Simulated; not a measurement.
Set up this calculation, as the native input.

- Task: single point
- Functional: PBE
- Potentials or basis: built-in PAW
- Cutoff: 420 eV (not typed: the program's choice for these potentials)
- k mesh: 6 × 6 × 1
- Occupations: fermi-dirac, width 0.05 eV
- Spin: collinear spin, ferromagnetic start
- Starting moments: [0.0, 0.0, 0.0, 0.0, 1.0, 1.0, 1.0, 1.0, 0.0, 0.0, 0.0, 0.0, 0.0, 0.0, 0.0] μB
- Boundary along the surface normal: dipole_correction
- Miller: [0, 0, 1]
- Adsorbate: H2O
- Bulk formula: NiO2

The system is Ni4H2O9, a slab with vacuum.

```
CELL_PARAMETERS angstrom
5.62820 0.00000 0.00000
-2.81410 4.87540 0.00000
0.00000 0.00000 20.69689
ATOMIC_POSITIONS crystal
O 0.49576 0.49152 0.38653
O 0.49576 0.99152 0.38653
O 0.99576 0.49152 0.38653
O 0.99576 0.99152 0.38653
Ni 0.16484 0.32968 0.43704
Ni 0.16484 0.82968 0.43704
Ni 0.66484 0.32968 0.43704
Ni 0.66484 0.82968 0.43704
O 0.33392 0.66784 0.48755
O 0.33392 0.16784 0.48755
O 0.83392 0.66784 0.48755
O 0.83392 0.16784 0.48755
O 0.08392 0.41784 0.57065
H 0.22068 0.41321 0.59994
H 0.94716 0.42246 0.59994
```

The cell isn't the ideal one: H2O (donor) over a bridge site of the (0 0 1) slab of NiO2, cut from the database cell, not relaxed.

These files were run (other wordings do the same):

input.yaml

```yaml
crystal:
  lattice:
    - [5.6282, 0.0, 0.0]
    - [-2.8141, 4.8754, 0.0]
    - [0.0, 0.0, 20.69689322]
  atoms:
    - { symbol: O, position: [0.4957618124, 0.4915236247, 0.3865314429] }
    - { symbol: O, position: [0.4957618124, 0.9915236247, 0.3865314429] }
    - { symbol: O, position: [0.9957618124, 0.4915236247, 0.3865314429] }
    - { symbol: O, position: [0.9957618124, 0.9915236247, 0.3865314429] }
    - { symbol: Ni, position: [0.164839808, 0.329679616, 0.4370388596], spin: 1.0 }
    - { symbol: Ni, position: [0.164839808, 0.829679616, 0.4370388596], spin: 1.0 }
    - { symbol: Ni, position: [0.664839808, 0.329679616, 0.4370388596], spin: 1.0 }
    - { symbol: Ni, position: [0.664839808, 0.829679616, 0.4370388596], spin: 1.0 }
    - { symbol: O, position: [0.3339178037, 0.6678356073, 0.4875462763] }
    - { symbol: O, position: [0.3339178037, 0.1678356073, 0.4875462763] }
    - { symbol: O, position: [0.8339178037, 0.6678356073, 0.4875462763] }
    - { symbol: O, position: [0.8339178037, 0.1678356073, 0.4875462763] }
    - { symbol: O, position: [0.0839178037, 0.4178356073, 0.5706505365] }
    - { symbol: H, position: [0.2206787632, 0.4132104534, 0.5999399566] }
    - { symbol: H, position: [-0.0528431559, 0.4224607612, 0.5999399566] }
hamiltonian:
  xc: pbe
  pseudopotentials: { kind: paw }
magnetization:
  spin_polarized: true
kpoints:
  mp_grid: { grid: [6, 6, 1] }
scf:
  occupations: { method: fermi_dirac, width: 0.05 }
output:
  forces: true
  eigenvalues: true
  write_density: true
  write_potential: true
  elf: true
  volumetric_format: npy
efield:
  axis: 3
  dipole_correction: true
  ramp_width: 0.04
```

Potentials or basis: built-in PAW.

Command:

```sh
$ dft run input.yaml --threads 4 --pin off --max-ram 11264MiB --backend cpu --events-out ev --progress --plain --runs-dir out
```

It gave:

| Quantity | Value |
| --- | --- |
| Largest force | 2.938 eV/Å |
| Band gap on the k mesh | 1.14 eV, direct |
| Net moment | 0.00 μB per cell |
| Absolute moment | 0.00 μB per cell |
| Work function of the upper face | 4.84 eV |
| Work function of the lower face | 7.75 eV |
| Dipole across the slab | 0.440 e·Å |

Caveat: the starting moments weren't kept.

Wall time 2.3 min on 4 threads of Arm Neoverse V1 (shared host), peak memory 2.1 GiB.
